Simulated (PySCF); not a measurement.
**Xenon: the same states on changed settings**

These states were run before on sound settings. What differs here: initial guess 1e, at most 50 SCF cycles. What does it move?

The numbers are computed with PySCF 2.14.0 (unrestricted determinants in a Gaussian basis, no spin-orbit coupling in the energies), except any that are marked as measured or tabulated.

## 1. What is computed

```
Element                                   : xenon (Z = 54)
Basis                                     : jorge-DZP-DKH (8s6p3d1f, 48 functions)
Hamiltonian                               : the spin-free X2C one-electron Hamiltonian (Gaussian nucleus)
State 1                                   : Xe: [Xe], closed-shell 1S
State 2                                   : Xe⁺: [Kr] 4d10 5s2 5p5, 2P determinant
Methods                                   : UHF, M06-L, r2SCAN, MP2, CCSD(T)
Core shells frozen in the correlated runs : valence: [Kr] 4d10 (for Xe)
```

The outer shells:

Xe [Xe]
```
[Kr] core
4d [↑↓][↑↓][↑↓][↑↓][↑↓]
5s [↑↓]
5p [↑↓][↑↓][↑↓]
```

Xe+ [Kr] 4d10 5s2 5p5
```
[Kr] core
4d [↑↓][↑↓][↑↓][↑↓][↑↓]
5s [↑↓]
5p [↑↓][↑↓][↑ ]
```

The sound run (jorge-DZP-DKH, the spin-free X2C one-electron Hamiltonian (Gaussian nucleus), symmetry-adapted start, fine grid, valence correlation) gave:

| species | method | energy (hartree) |
| --- | --- | --- |
| Xe | UHF | -7436.78522 |
| Xe | M06-L | -7439.67125 |
| Xe | r2SCAN | -7439.78341 |
| Xe | MP2 (valence) | -7436.82103 |
| Xe | CCSD(T) (valence) | -7436.82559 |
| Xe⁺ | UHF | -7436.35335 |
| Xe⁺ | M06-L | -7439.22025 |
| Xe⁺ | r2SCAN | -7439.31752 |
| Xe⁺ | MP2 (valence) | -7436.38472 |
| Xe⁺ | CCSD(T) (valence) | -7436.38947 |

The runs were made by one driver on top of PySCF. The scripts below sum up each run's settings (the driver also hands on starting orbitals that pick excited configurations, and frozen orbitals as a list rather than a count), and the logs come from the driver's own runs.

It was started by

```sh
> OMP_NUM_THREADS=1 python atomrun2.py TASK.json OUT
```

The integrals over 48 functions and the set-up took 0.2 s of CPU time.

## 2. Changed run, Xe, method by method

#### UHF

Input file input.py:

```python
from pyscf import gto, scf, dft, mp, cc
import basis_set_exchange as bse
mol = gto.M(atom="Xe 0 0 0", charge=0, spin=0, symmetry="D2h",
            basis=gto.basis.parse(bse.get_basis("jorge-DZP-DKH", elements=["Xe"], fmt="nwchem", header=False)),
            nucmod="G")
mf = scf.UHF(mol).sfx2c1e()
mf.irrep_nelec = {'Ag': (9, 9), 'B1g': (2, 2), 'B2g': (2, 2), 'B3g': (2, 2), 'B1u': (4, 4), 'B2u': (4, 4), 'B3u': (4, 4)}
mf.init_guess = "1e"
mf.max_cycle = 50
mf.kernel()
```

Log:

```text
damping factor = 0
level_shift factor = 0
DIIS = <class 'pyscf.scf.diis.CDIIS'>
diis_start_cycle = 1
diis_space = 10
diis_damp = 0
SCF conv_tol = 1e-09
SCF conv_tol_grad = None
number electrons alpha = 27  beta = 27
irrep_nelec {'Ag': (9, 9), 'B1g': (2, 2), 'B2g': (2, 2), 'B3g': (2, 2), 'Au': (0, 0), 'B1u': (4, 4), 'B2u': (4, 4), 'B3u': (4, 4)}
alpha HOMO (Ag) = 1.64866937893395  LUMO (B1u) = 1.97082710395914
  HOMO = 1.64866937893  LUMO = 1.97082710396  gap/eV = 8.76636
cycle= 1 E= -7379.38248301411  delta_E= -250  |g|= 29.9  |ddm|= 29.1
alpha HOMO (B2u) = -2.42173825915438  LUMO (B1u) = -2.4217382591579

WARN: HOMO -2.42173825915438 >= LUMO -2.4217382591579

cycle= 2 E= -7411.67860455493  delta_E= -32.3  |g|= 7.23  |ddm|= 15.7
alpha HOMO (B3u) = 0.0937764107231516  LUMO (B2u) = 0.632792978355937
  HOMO = 0.0937764107232  LUMO = 0.632792978356  gap/eV = 14.66739
cycle= 3 E= -7433.21890224727  delta_E= -21.5  |g|= 3.12  |ddm|= 9.68
alpha HOMO (B3u) = -0.517288289323389  LUMO (B2u) = 0.179493794291254
  HOMO = -0.517288289323  LUMO = 0.179493794291  gap/eV = 18.96041
cycle= 4 E= -7436.74459854682  delta_E= -3.53  |g|= 0.302  |ddm|= 5.03
alpha HOMO (B2u) = -0.459528764854596  LUMO (B2u) = 0.34810886487481
  HOMO = -0.459528764855  LUMO = 0.348108864875  gap/eV = 21.97694
cycle= 5 E= -7436.78481701142  delta_E= -0.0402  |g|= 0.0243  |ddm|= 0.635
alpha HOMO (B3u) = -0.457828249867113  LUMO (B2u) = 0.333948700303509
  HOMO = -0.457828249867  LUMO = 0.333948700304  gap/eV = 21.54535
cycle= 6 E= -7436.78519672852  delta_E= -0.00038  |g|= 0.00785  |ddm|= 0.0837
alpha HOMO (B3u) = -0.452432152711275  LUMO (B2u) = 0.335870901136325
  HOMO = -0.452432152711  LUMO = 0.335870901136  gap/eV = 21.45082
cycle= 7 E= -7436.7852190192  delta_E= -2.23e-05  |g|= 0.000707  |ddm|= 0.0268
alpha HOMO (B3u) = -0.452635485311255  LUMO (B2u) = 0.336111838896599
  HOMO = -0.452635485311  LUMO = 0.336111838897  gap/eV = 21.46291
cycle= 8 E= -7436.78521920934  delta_E= -1.9e-07  |g|= 0.000135  |ddm|= 0.00251
alpha HOMO (B3u) = -0.452705460413277  LUMO (B2u) = 0.336113339509737
  HOMO = -0.452705460413  LUMO = 0.33611333951  gap/eV = 21.46485
cycle= 9 E= -7436.78521921515  delta_E= -5.82e-09  |g|= 7.4e-06  |ddm|= 0.000236
alpha HOMO (B3u) = -0.452705680571967  LUMO (B2u) = 0.336113657979858
  HOMO = -0.452705680572  LUMO = 0.33611365798  gap/eV = 21.46487
cycle= 10 E= -7436.78521921524  delta_E= -8.64e-11  |g|= 9.23e-07  |ddm|= 3.75e-05
converged SCF energy = -7436.78521921524  <S^2> = -1.7763568e-14  2S+1 = 1
```

It took 0.25 s on 1 thread of Neoverse-V1, shared host, the integrals not counted.

Orbital energies by shell (radii are means over both spins):

| shell | electrons | mean orbital energy (eV) | spread (eV) | rms radius (bohr) |
| --- | --- | --- | --- | --- |
| 1s | 2 | -34774.7 | 0 | 0.0305 |
| 2s | 2 | -5552.1 | 0 | 0.124 |
| 2p | 6 | -4986.3 | 0 | 0.111 |
| 3s | 2 | -1208.1 | 0 | 0.325 |
| 3p | 6 | -1019.9 | 0 | 0.324 |
| 3d | 10 | -739.79 | 0 | 0.299 |
| 4s | 2 | -246.30 | 0 | 0.747 |
| 4p | 6 | -181.76 | 0 | 0.793 |
| 4d | 10 | -66.381 | 0 | 1.00 |
| 5s | 2 | -29.140 | 0 | 1.97 |
| 5p | 6 | -12.319 | 0 | 2.44 |

⟨S²⟩ = 0.000, ⟨L²⟩ = 0.00.

#### M06-L

input.py, as changed from the run before:

```diff
@@ -5,3 +5,3 @@
             nucmod="G")
-mf = scf.UHF(mol).sfx2c1e()
+mf = dft.UKS(mol, xc="M06L").sfx2c1e()
 mf.irrep_nelec = {'Ag': (9, 9), 'B1g': (2, 2), 'B2g': (2, 2), 'B3g': (2, 2), 'B1u': (4, 4), 'B2u': (4, 4), 'B3u': (4, 4)}
```

Log:

```text
damping factor = 0
level_shift factor = 0
DIIS = <class 'pyscf.scf.diis.CDIIS'>
diis_start_cycle = 1
diis_space = 10
diis_damp = 0
SCF conv_tol = 1e-09
SCF conv_tol_grad = None
number electrons alpha = 27  beta = 27
irrep_nelec {'Ag': (9, 9), 'B1g': (2, 2), 'B2g': (2, 2), 'B3g': (2, 2), 'Au': (0, 0), 'B1u': (4, 4), 'B2u': (4, 4), 'B3u': (4, 4)}
XC functionals = M06L
    Y. Zhao and D. G. Truhlar.,  J. Chem. Phys. 125, 194101 (2006)
    Y. Zhao and D. G. Truhlar.,  J. Chem. Phys. 125, 194101 (2006)
    Y. Zhao and D. G. Truhlar.,  Theor. Chem. Acc. 120, 215 (2008)
alpha HOMO (Ag) = 1.71367442006269  LUMO (B1u) = 2.38086886112004
  HOMO = 1.71367442006  LUMO = 2.38086886112  gap/eV = 18.15529
cycle= 1 E= -7352.1543084806  delta_E= -218  |g|=   35  |ddm|= 29.8
alpha HOMO (Ag) = -4.03582644527887  LUMO (B1u) = -4.0875372464806

WARN: HOMO -4.03582644527887 >= LUMO -4.0875372464806

cycle= 2 E= -7412.00254120396  delta_E= -59.8  |g|= 10.3  |ddm|= 17.6
alpha HOMO (B3u) = -0.0211941069586032  LUMO (B2u) = 0.416840371620218
  HOMO = -0.0211938377281  LUMO = 0.416839962233  gap/eV = 11.91951
cycle= 3 E= -7436.12207256214  delta_E= -24.1  |g|= 3.49  |ddm|= 11.2
alpha HOMO (B3u) = -0.597859886399789  LUMO (Ag) = 0.0262747996624788
  HOMO = -0.597859774506  LUMO = 0.026274685905  gap/eV = 16.98356
cycle= 4 E= -7439.6163224555  delta_E= -3.49  |g|= 0.349  |ddm|= 6.55
alpha HOMO (B2u) = -0.289957885717477  LUMO (B3u) = 0.235721391985138
  HOMO = -0.289957885717  LUMO = 0.235721391985  gap/eV = 14.30446
cycle= 5 E= -7439.67110235127  delta_E= -0.0548  |g|= 0.024  |ddm|= 1.44
alpha HOMO (B3u) = -0.303509576839339  LUMO (B2u) = 0.253159899374225
  HOMO = -0.303509576839  LUMO = 0.253159883695  gap/eV = 15.14775
cycle= 6 E= -7439.67124768567  delta_E= -0.000145  |g|= 0.00385  |ddm|= 0.0477
alpha HOMO (B2u) = -0.302964660132247  LUMO (B2u) = 0.253182239159983
  HOMO = -0.302964660132  LUMO = 0.253182236231  gap/eV = 15.13353
cycle= 7 E= -7439.67125085422  delta_E= -3.17e-06  |g|= 0.000561  |ddm|= 0.00341
alpha HOMO (B2u) = -0.30319415573566  LUMO (B2u) = 0.252962359612368
  HOMO = -0.303194155729  LUMO = 0.252962359453  gap/eV = 15.13379
cycle= 8 E= -7439.67125100446  delta_E= -1.5e-07  |g|= 5.43e-05  |ddm|= 0.00183
alpha HOMO (B2u) = -0.303190213006971  LUMO (B2u) = 0.252942884955871
  HOMO = -0.303190213007  LUMO = 0.25294288488  gap/eV = 15.13315
cycle= 9 E= -7439.67125100506  delta_E= -5.98e-10  |g|= 4.09e-06  |ddm|= 5.98e-05
converged SCF energy = -7439.67125100506  <S^2> = -1.7763568e-14  2S+1 = 1
```

Time after the integrals: 2 s (1 thread of Neoverse-V1, shared host).

#### r2SCAN

input.py, as changed from the run before:

```diff
@@ -5,3 +5,3 @@
             nucmod="G")
-mf = dft.UKS(mol, xc="M06L").sfx2c1e()
+mf = dft.UKS(mol, xc="R2SCAN").sfx2c1e()
 mf.irrep_nelec = {'Ag': (9, 9), 'B1g': (2, 2), 'B2g': (2, 2), 'B3g': (2, 2), 'B1u': (4, 4), 'B2u': (4, 4), 'B3u': (4, 4)}
```

Log:

```text
damping factor = 0
level_shift factor = 0
DIIS = <class 'pyscf.scf.diis.CDIIS'>
diis_start_cycle = 1
diis_space = 10
diis_damp = 0
SCF conv_tol = 1e-09
SCF conv_tol_grad = None
number electrons alpha = 27  beta = 27
irrep_nelec {'Ag': (9, 9), 'B1g': (2, 2), 'B2g': (2, 2), 'B3g': (2, 2), 'Au': (0, 0), 'B1u': (4, 4), 'B2u': (4, 4), 'B3u': (4, 4)}
XC functionals = R2SCAN
    J. W. Furness, A. D. Kaplan, J. Ning, J. P. Perdew, and J. Sun.,  J. Phys. Chem. Lett. 11, 8208-8215 (2020)
    J. W. Furness, A. D. Kaplan, J. Ning, J. P. Perdew, and J. Sun.,  J. Phys. Chem. Lett. 11, 9248-9248 (2020)
    J. W. Furness, A. D. Kaplan, J. Ning, J. P. Perdew, and J. Sun.,  J. Phys. Chem. Lett. 11, 8208-8215 (2020)
    J. W. Furness, A. D. Kaplan, J. Ning, J. P. Perdew, and J. Sun.,  J. Phys. Chem. Lett. 11, 9248-9248 (2020)
alpha HOMO (Ag) = 1.60171763275713  LUMO (B1u) = 2.4526741421454
  HOMO = 1.60171763276  LUMO = 2.45267414215  gap/eV = 23.15571
cycle= 1 E= -7351.85678574798  delta_E= -218  |g|= 35.2  |ddm|= 29.8
alpha HOMO (Ag) = -4.0148825000947  LUMO (B1u) = -4.12754906252765

WARN: HOMO -4.01488250009425 >= LUMO -4.12754906252765

cycle= 2 E= -7411.7968092526  delta_E= -59.9  |g|= 10.5  |ddm|= 17.7
alpha HOMO (B3u) = 0.0307859662509173  LUMO (B2u) = 0.4296202208549
  HOMO = 0.0307859662509  LUMO = 0.429620220855  gap/eV = 10.85283
cycle= 3 E= -7436.5697734621  delta_E= -24.8  |g|= 3.37  |ddm|=   11
alpha HOMO (B3u) = -0.593654949442154  LUMO (Ag) = 0.0684227055717281
  HOMO = -0.593654949442  LUMO = 0.0684227055717  gap/eV = 18.01605
cycle= 4 E= -7439.70739807448  delta_E= -3.14  |g|= 0.386  |ddm|= 6.38
alpha HOMO (B2u) = -0.295297994273767  LUMO (B3u) = 0.29989164829675
  HOMO = -0.295297994274  LUMO = 0.299891626397  gap/eV = 16.19593
cycle= 5 E= -7439.78316390614  delta_E= -0.0758  |g|= 0.0261  |ddm|= 1.57
alpha HOMO (B3u) = -0.309344463475533  LUMO (B2u) = 0.282393442767308
  HOMO = -0.309344463476  LUMO = 0.282393442767  gap/eV = 16.10201
cycle= 6 E= -7439.78338758903  delta_E= -0.000224  |g|= 0.00773  |ddm|= 0.0734
alpha HOMO (B2u) = -0.313703009703232  LUMO (B3u) = 0.278654587105038
  HOMO = -0.313703009688  LUMO = 0.278654586397  gap/eV = 16.11887
cycle= 7 E= -7439.78340530232  delta_E= -1.77e-05  |g|= 0.000278  |ddm|= 0.0202
alpha HOMO (B2u) = -0.31396899914693  LUMO (B2u) = 0.278550502876051
  HOMO = -0.313968999147  LUMO = 0.278550502876  gap/eV = 16.12328
cycle= 8 E= -7439.78340536582  delta_E= -6.35e-08  |g|= 6.27e-05  |ddm|= 0.00134
alpha HOMO (B2u) = -0.313947775755942  LUMO (B3u) = 0.278570299710701
  HOMO = -0.313947775755  LUMO = 0.278570299693  gap/eV = 16.12324
cycle= 9 E= -7439.78340536713  delta_E= -1.31e-09  |g|= 1.26e-06  |ddm|= 0.000164
alpha HOMO (B2u) = -0.31394747189681  LUMO (B2u) = 0.278570069414577
  HOMO = -0.313947471897  LUMO = 0.278570069415  gap/eV = 16.12322
cycle= 10 E= -7439.78340536713  delta_E= 9.09e-13  |g|= 7.53e-08  |ddm|= 4.15e-06
converged SCF energy = -7439.78340536713  <S^2> = -1.4210855e-14  2S+1 = 1
```

It took 2.3 s on 1 thread of Neoverse-V1, shared host, the integrals not counted.

#### MP2 (valence)

input.py, as changed from the run before:

```diff
@@ -5,3 +5,3 @@
             nucmod="G")
-mf = dft.UKS(mol, xc="R2SCAN").sfx2c1e()
+mf = scf.UHF(mol).sfx2c1e()
 mf.irrep_nelec = {'Ag': (9, 9), 'B1g': (2, 2), 'B2g': (2, 2), 'B3g': (2, 2), 'B1u': (4, 4), 'B2u': (4, 4), 'B3u': (4, 4)}
@@ -10 +10,2 @@
 mf.kernel()
+mp.UMP2(mf, frozen=23).kernel()
```

The driver printed no log here.

Time after the integrals: 0.03 s (1 thread of Neoverse-V1, shared host).

With 8 electrons correlated, the MP2 correlation energy is -0.03581 hartree (-0.00911 same spin, -0.02671 opposite spin); the SCS form gives -0.03508. Largest pairs of shells: 5p-5p -0.0254, 5s-5p -0.0076, 5s-5s -0.0028.

#### CCSD(T) (valence)

input.py, as changed from the run before:

```diff
@@ -10,2 +10,3 @@
 mf.kernel()
-mp.UMP2(mf, frozen=23).kernel()
+mycc = cc.CCSD(mf, frozen=23).run()
+mycc.ccsd_t()
```

Log:

```text
CC2 = 0
CCSD nocc = 4, nmo = 25
frozen orbitals [0, 1, 2, 3, 4, 5, 6, 7, 8, 9, 10, 11, 12, 13, 14, 15, 16, 17, 18, 19, 20, 21, 22]
max_cycle = 100
direct = 0
conv_tol = 1e-08
conv_tol_normt = 1e-06
diis_space = 8
diis_start_cycle = 0
Init t2, MP2 energy = -7436.82103341468  E_corr(MP2) -0.0358141994406333
Init E_corr(CCSD) = -0.0358141994415351
cycle = 1  E_corr(CCSD) = -0.0394401075561975  dE = -0.00362590811  norm(t1,t2) = 0.011063
cycle = 2  E_corr(CCSD) = -0.0399410512348313  dE = -0.000500943679  norm(t1,t2) = 0.00298214
cycle = 3  E_corr(CCSD) = -0.0400801125228382  dE = -0.000139061288  norm(t1,t2) = 0.00100964
cycle = 4  E_corr(CCSD) = -0.0400686893957224  dE = 1.14231271e-05  norm(t1,t2) = 6.72379e-05
cycle = 5  E_corr(CCSD) = -0.0400688766010184  dE = -1.87205296e-07  norm(t1,t2) = 4.52598e-06
cycle = 6  E_corr(CCSD) = -0.0400688494814344  dE = 2.7119584e-08  norm(t1,t2) = 4.24658e-07
cycle = 7  E_corr(CCSD) = -0.040068852927426  dE = -3.44599163e-09  norm(t1,t2) = 5.477e-08
CCSD converged
E(CCSD) = -7436.825288068167  E_corr = -0.04006885292742601
CCSD(T) correction = -0.000300284993597944
```

It took 0.15 s on 1 thread of Neoverse-V1, shared host, the integrals not counted.

CCSD correlation -0.04007 hartree, triples -0.00030; total -7436.825588. T1 = 0.002, largest double amplitude 0.020.

(Part 1 of 2 ends here.)
